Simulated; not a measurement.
# GdIn: LAPW beside PAW, part 2 of 3

The same cell of GdIn is computed with all-electron LAPW, PAW on the default files and datasets made for this crystal, to set the results side by side.

DFT PBE; a database cell (COD). «Crystal datasets» are all-electron PAW datasets made for this crystal. The steps go on from the part before.

## Step 3: PAW on the default files

Contents of input.yaml:

```yaml
crystal:
  lattice:
    - [3.83, 0.0, 0.0]
    - [0.0, 3.83, 0.0]
    - [0.0, 0.0, 3.83]
  atoms:
    - { symbol: Gd, position: [0.0, 0.0, 0.0], spin: 7.0 }
    - { symbol: In, position: [0.5, 0.5, 0.5] }
magnetization:
  spin_polarized: true
kpoints:
  mp_grid: { grid: [10, 10, 10] }
  band_path:
    path:
      - [0.0, 0.0, 0.0]
      - [0.0, 0.5, 0.0]
      - [0.5, 0.5, 0.0]
      - [0.0, 0.0, 0.0]
      - [0.5, 0.5, 0.5]
      - [0.0, 0.5, 0.0]
      - [0.5, 0.5, 0.5]
      - [0.5, 0.5, 0.0]
    npoints: 14
scf:
  occupations: { method: fermi_dirac, width: 0.05 }
hamiltonian:
  xc: pbe
  pseudopotentials: { kind: paw }
output:
  forces: true
  stress: true
  eigenvalues: true
  efg: { contact_densities: true }
  populations: true
  bader: true
  dos: { projected: true, de: 0.2, e_range: [-14, 8] }
  write_density: true
  write_potential: true
  elf: true
  volumetric_format: npy
```

Started as:

```sh
$ dft run input.yaml --threads 1 --pin off --max-ram 3072MiB --backend cpu --events-out ev --progress --plain --runs-dir out
```

Log:

```text
Gd: projections on atomic orbitals take those of the free atom [Kr 4d10] 4f7 5s2 5p6 5d1 6s2, of charge +0.00 (hamiltonian.pseudopotentials.projection_atoms); the dataset's partial waves leave at most 2.5e-4 of an orbital's norm unspanned inside its sphere
In, Gd: output.efg is read without spin–orbit coupling, which moves field gradients at and beside such atoms by some per cent and up to a factor of two; PAW files take it under magnetization.noncollinear and magnetization.spin_orbit
Engine: dft
Pseudopotentials: kind: paw
Pseudopotential: Gd, paw, valence charge 18, recommended cutoff 420 eV (normal)
Pseudopotential: In, paw, valence charge 13, recommended cutoff 420 eV (normal)
Functional definition: PBE
  parameter kappa = 0.804
  parameter beta = 0.06672455060314922
  exchange = pbe_x(kappa = kappa, mu = beta*pi^2/3)
  correlation = pbe_c(beta = beta)
Crystal: 2 atoms, lattice volume = 56.182 Å³
Basis set: ecut = 420 eV, 1045 PW (Γ), exchange–correlation on 54×54×54 points (8 copies of the dense FFT grid, shifted against one another)
Bands: 23, of which v1, the nominal top of the filled ones, is band 16 counted from 1 (15 counted from 0)
Symmetry: 48 space group operations
Space group: Pm-3m (ITA 221), of the structure as read, at distance tolerance 3.8e-5 Å
Magnetic group: BNS 221.92 (UNI 1594), of the structure as read, at distance tolerance 3.8e-5 Å
k-points: 56 of 1000
Non-local potential: Gd, projectors of the file, l = 0: 3, l = 1: 2, l = 2: 2, l = 3: 3
Non-local potential: In, projectors of the file, l = 0: 2, l = 1: 2, l = 2: 2, l = 3: 2
PAW form: soft (Blöchl's): semilocal exchange-correlation on the pseudo side does not see the compensation charge
PAW one-centre angular grid: Gd, 590 points (default); XC on 64 Gauss nodes
PAW one-centre angular grid: In, 590 points (default); XC on 64 Gauss nodes
Initial density: superposition of atomic densities (chi_scale 0.1, normalization cell)
Starting moments: Σ|m| = 7 μB on 1 of 2 sites
Initial wavefunctions: pseudopotential atomic-orbital guess
Functional: x = pbe(κ = 0.804, μ = 0.2195149727645171), c = pbe(β = 0.06672455060314922)
iter 1 solved again at ethr=1.09e-3 eV; its pass at ethr=3.10e-3 eV (dr2=3.38e-1 eV) is discarded
SCF iter   1: F=—  HF=-14930.983923 eV  |F-HF|=—  |Δ(HF+E_count)|=         —  Δρ=2.21e-2 (↑1.04e-2 ↓2.21e-2)  dr2=3.38e-1  dr2_m=8.68e-2  M=7.022 μB ∫|m|=7.075 μB  β_m=0.30  ethr=1.09e-3  ⟨swp⟩=1.0  Hψ=13450  notcnv=0
Mixer restart at iter 1: flushing history
preconditioner: auto → Kerker (q_TF=auto, 2.471 Å⁻¹)  [metal: Δε(μ)=0.010 eV  Ē_g=12.223 eV  σ=0.050 eV  W_gap=0.05  n_scr=18 (ndim 8)  ℏωp=26.7 eV  f_vac=0.000  D(μ)=2.44/eV (n_scr^D=18)]
spin=Collinear: Kerker preconditioning applied to the charge; magnetization (m = ρ↑ − ρ↓) channel mixes plain (no charge-response kernel on spin).
SCF iter   2: F=—  HF=-14930.993213 eV  |F-HF|=—  |Δ(HF+E_count)|=   9.29e-3  Δρ=1.84e-2 (↑8.04e-3 ↓1.84e-2)  dr2=2.23e-1  dr2_m=5.96e-2  M=7.041 μB ∫|m|=7.103 μB  β_m=0.57  ethr=1.09e-3  ⟨swp⟩=1.8  Hψ=2834  notcnv=0
SCF iter   3: F=—  HF=-14931.065970 eV  |F-HF|=—  |Δ(HF+E_count)|=   7.28e-2  Δρ=5.77e-3 (↑2.30e-3 ↓5.77e-3)  dr2=2.62e-2  dr2_m=5.92e-3  M=7.125 μB ∫|m|=7.225 μB  β_m=0.74  ethr=7.18e-4  ⟨swp⟩=2.8  Hψ=5862  notcnv=0  defer=2
SCF iter   4: F=—  HF=-14931.072877 eV  |F-HF|=—  |Δ(HF+E_count)|=   6.91e-3  Δρ=1.06e-3 (↑8.01e-4 ↓1.06e-3)  dr2=1.79e-3  dr2_m=8.35e-5  M=7.173 μB ∫|m|=7.290 μB  β_m=0.87  ethr=8.44e-5  ⟨swp⟩=2.4  Hψ=5677  notcnv=0
SCF iter   5: F=—  HF=-14931.073957 eV  |F-HF|=—  |Δ(HF+E_count)|=   1.08e-3  Δρ=9.64e-4 (↑9.64e-4 ↓5.92e-4)  dr2=8.38e-4  dr2_m=2.60e-5  M=7.176 μB ∫|m|=7.293 μB  β_m=0.70  ethr=5.78e-6  ⟨swp⟩=2.0  Hψ=5022  notcnv=0
SCF iter   6: F=—  HF=-14931.073567 eV  |F-HF|=—  |Δ(HF+E_count)|=   3.90e-4  Δρ=2.25e-4 (↑2.25e-4 ↓1.71e-4)  dr2=6.57e-5  dr2_m=1.69e-6  M=7.178 μB ∫|m|=7.295 μB  β_m=0.85  ethr=2.70e-6  ⟨swp⟩=2.0  Hψ=4689  notcnv=0
SCF iter   7: F=—  HF=-14931.073562 eV  |F-HF|=—  |Δ(HF+E_count)|=   4.21e-6  Δρ=5.13e-5 (↑5.13e-5 ↓4.33e-5)  dr2=5.37e-6  dr2_m=2.70e-7  M=7.177 μB ∫|m|=7.295 μB  β_m=0.93  ethr=2.12e-7  ⟨swp⟩=2.0  Hψ=4382  notcnv=0
SCF iter   8: F=—  HF=-14931.073562 eV  |F-HF|=—  |Δ(HF+E_count)|=   1.83e-8  Δρ=1.73e-5 (↑1.73e-5 ↓1.73e-5)  dr2=8.16e-7  dr2_m=3.48e-9  M=7.178 μB ∫|m|=7.296 μB  β_m=0.96  ethr=1.73e-8  ⟨swp⟩=2.0  Hψ=4306  notcnv=0
SCF iter   9: F=—  HF=-14931.073562 eV  |F-HF|=—  |Δ(HF+E_count)|=   4.23e-8  Δρ=5.79e-6 (↑2.11e-6 ↓5.79e-6)  dr2=4.14e-8  dr2_m=3.23e-9  M=7.178 μB ∫|m|=7.296 μB  β_m=0.98  ethr=2.63e-9  ⟨swp⟩=2.0  Hψ=4337  notcnv=0
SCF iter  10: F=-14931.073562 eV  HF=-14931.073562 eV  |F-HF|=2.59e-9  |Δ(HF+E_count)|=   3.09e-8  Δρ=2.06e-6 (↑5.56e-7 ↓2.06e-6)  dr2=2.23e-9  dr2_m=6.64e-10  M=7.178 μB ∫|m|=7.296 μB  ethr=1.34e-10  ⟨swp⟩=6.3  Hψ=15922  notcnv=0
SCF 1 converged in 10 iterations: F = -14931.073562 eV  dr2 = 2.23e-9
NSCF: frozen V_eff on 99 k-points
SCF converged after 10 iterations
Magnetization: 7.1776 μB (19.0888 up, 11.9112 down)
Absolute magnetization: 7.2950 μB (∫|ρ↑−ρ↓|, with the PAW one-centre terms)
Spin contamination: 0.0569 ħ² per cell (⟨S²⟩ above its minimum at these occupations)
Per-site moments (μB) at R_I (Å): [(7.058052296050818, 1.3682118848039402), (-0.04768071044805647, 1.3682118848039402)]
Free energy (F): -14931.073562 eV
Harris-Foulkes:  -14931.073562 eV  (|F-HF|=2.59e-9)
Internal energy: -14931.061421 eV  (E = F + TS)
E sigma→0 (E₀):  -14931.067492 eV
Entropy (-TS):   -0.012141 eV (-6.071 meV/atom)
Fermi energy:    12.190994 eV
--- Per-component energies (eV) ---
  E_band       = -32.740920
  E_kinetic    = 643.483219
  E_local      = -3114.367079  (includes V_loc(G=0)·N_el)
  E_nonlocal   = 658.169902
  E_hartree    = 1269.362120
  E_xc         = -448.416063
  E_vxc        = -352.007737  (∫ρ·V_xc dr)
  E_paw        = -10604.264800  (= ΣΔE_a)
  E_vpaw       = -406.746382  (= ΣTr[D̂ρ^β])
  E_aug_tail   = 0.000026  (compensation charges beyond the density's cutoff)
  E_ewald      = -3335.028747
  E_smearing   = -0.012141  (= −TS)
  E_closure    = -0.000000  (closes the sum)
  Σ components = -14931.073562   (vs F -14931.073562, Δ=0.00e0)
--- Forces (eV/Å), atoms counted from 1 ---
  atom   1  Gd    -0.00000000     0.00000000     0.00000000
  atom   2  In     0.00000000    -0.00000000     0.00000000
  max |Σ_I F_I| component: 7.30e-29 eV/Å
--- Stress (GPa, compression-positive) ---
       -0.685524       0.000000       0.000000
        0.000000      -0.685524       0.000000
        0.000000       0.000000      -0.685524
  P = ⅓ Tr σ = -0.6855 GPa (-6.855 kbar)
--- PAW observables at the nuclei: V_zz in 10²¹ V/m², potentials from the cell's mean, atoms counted from 1 ---
  atom   1  Gd V_zz =    +0.000000   η = 0.0000   by run symmetry: forbidden
            electrostatic potential = -11777.094651 V   contact ρ = 3982647.617380 e/Å³   contact ρ_s (e/Å³): all electrons +7.561157, valence +78.000488
  atom   2  In V_zz =    -0.000000   η = 0.0000   by run symmetry: forbidden
            electrostatic potential = -7941.907736 V   contact ρ = 1133045.407306 e/Å³   contact ρ_s (e/Å³): all electrons -4.678996, valence -4.628904
--- Band table (eV; the first three rows and the last of 112) ---
  k-point 0 ↑: bands = ["-33.1735", "-10.5339", "-10.5339", "-10.5339", "-2.1707", "-2.1707", "-2.1010", "-2.1010", "-2.1010", "4.3384", "7.4674", "7.4674", "7.4674", "7.4796", "7.4796", "7.4796", "7.5356", "11.5125", "11.5125", "15.2584", "15.2584", "15.2584", "15.5248"]
  k-point 1 ↑: bands = ["-33.1726", "-10.5568", "-10.5323", "-10.5323", "-2.1696", "-2.1598", "-2.1025", "-2.1025", "-2.1005", "4.4670", "7.4617", "7.4699", "7.4699", "7.4780", "7.4818", "7.4818", "7.5353", "11.4307", "11.5484", "14.4924", "14.4924", "14.7801", "15.5312"]
  k-point 2 ↑: bands = ["-33.1701", "-10.6159", "-10.5282", "-10.5282", "-2.1666", "-2.1312", "-2.1064", "-2.1064", "-2.0990", "4.8420", "7.4483", "7.4739", "7.4750", "7.4750", "7.4894", "7.4894", "7.5347", "10.9278", "11.6465", "13.7367", "13.7367", "14.4659", "15.5480"]
  k-point 55 ↓: bands = ["-30.0417", "-8.4466", "-8.4466", "-8.4466", "-2.1362", "-2.1362", "-2.1362", "-2.0071", "-2.0071", "9.3087", "9.9179", "9.9179", "9.9179", "12.6211", "12.6211", "12.6211", "12.6919", "12.6919", "12.6919", "12.9026", "16.8272", "16.8272", "16.8272"]
--- Löwdin populations: 2 sites ---
  site symbol       q [e]    m [muB]
     0     Gd     17.5953     7.2692
     1     In     13.3713    -0.0903
  spilling = 0.001076 (of n_electrons = 31.000000)
--- Bader charges: 2 sites ---
  site symbol  charge [e]  shift [e]    m [muB]
     0     Gd      1.1111     0.0000     7.1677
     1     In     -1.1111     0.0000     0.0100
  estimated error of the sums over rays = 2.1e-4 e
```

Run time: 53 s. Hardware: 1 thread of Intel Xeon Platinum 8259CL at 2.50GHz (Skylake/Cascade Lake), shared host; peak memory 0.52 GiB.

Read from it: pressure -0.69 GPa; no gap; spin moments Gd1 7.06, In2 -0.05 μB.

```
atom  Bader charge (e)  basin volume (Å³)
 Gd1             +1.11              22.62
 In2             -1.11              33.57
```

Density in a lattice plane of the grid's cell (edges 3.83 and 3.83 Å, at 0.000 of the third edge), which holds Gd.

Ten even steps from ' ' (0.08 e/Å³) to '@' (13.84 e/Å³):
```
@@%%**==::..                          ..::==**%%
****==--..                              ..--==**
----::....                              ....::--
......                                      ....
                                                
                                                
                                                
                                                
                                                
                                                
                                                
                                                
                                                
                                                
                                                
......                                      ....
----::....                              ....::--
****==--..                              ..--==**
@@%%**==::..                          ..::==**%%
@@@@##++--..                          ..--++##@@
```
Columns run along the first of these edges and rows up along the second, over one cell in 24 and 20 even steps from the bottom left corner. Atoms in the plane (fractional): Gd at (0.00, 0.00).

ELF in the same plane.

Values, 12 rows by 12 columns:
```
0.59 0.78 0.80 0.53 0.15 0.13 0.20 0.13 0.15 0.53 0.80 0.78
0.83 0.80 0.65 0.29 0.11 0.17 0.27 0.17 0.11 0.29 0.65 0.80
0.62 0.53 0.29 0.11 0.13 0.28 0.37 0.28 0.13 0.11 0.29 0.53
0.18 0.15 0.11 0.13 0.26 0.39 0.44 0.39 0.26 0.13 0.11 0.15
0.11 0.13 0.17 0.28 0.39 0.45 0.47 0.45 0.39 0.28 0.17 0.13
0.18 0.20 0.27 0.37 0.44 0.47 0.47 0.47 0.44 0.37 0.27 0.20
0.11 0.13 0.17 0.28 0.39 0.45 0.47 0.45 0.39 0.28 0.17 0.13
0.18 0.15 0.11 0.13 0.26 0.39 0.44 0.39 0.26 0.13 0.11 0.15
0.62 0.53 0.29 0.11 0.13 0.28 0.37 0.28 0.13 0.11 0.29 0.53
0.83 0.80 0.65 0.29 0.11 0.17 0.27 0.17 0.11 0.29 0.65 0.80
0.59 0.78 0.80 0.53 0.15 0.13 0.20 0.13 0.15 0.53 0.80 0.78
0.07 0.59 0.83 0.62 0.18 0.11 0.18 0.11 0.18 0.62 0.83 0.59
```
Columns run along the first of these edges and rows up along the second, over one cell in 12 and 12 even steps from the bottom left corner. Atoms in the plane (fractional): Gd at (0.00, 0.00).

Both are smooth fields of the valence electrons: close to the nuclei they are not physical.

Spin density (up less down) in a lattice plane of the grid's cell (edges 3.83 and 3.83 Å, at 0.000 of the third edge), which holds Gd.

Ten even steps from '0' (0.00 e/Å³) to '9' (15.23 e/Å³):
```
874210000000000000001247
442100000000000000000124
110000000000000000000001
000000000000000000000000
000000000000000000000000
000000000000000000000000
000000000000000000000000
000000000000000000000000
000000000000000000000000
000000000000000000000000
000000000000000000000000
000000000000000000000000
000000000000000000000000
000000000000000000000000
000000000000000000000000
000000000000000000000000
110000000000000000000001
442100000000000000000124
874210000000000000001247
985310000000000000001358
```
Columns run along the first of these edges and rows up along the second, over one cell in 24 and 20 even steps from the bottom left corner. Atoms in the plane (fractional): Gd at (0.00, 0.00).

Outside the cores ELF peaks at 0.47 between the atoms, 1.9 Å from In.

(Continued in part 3 of 3.)
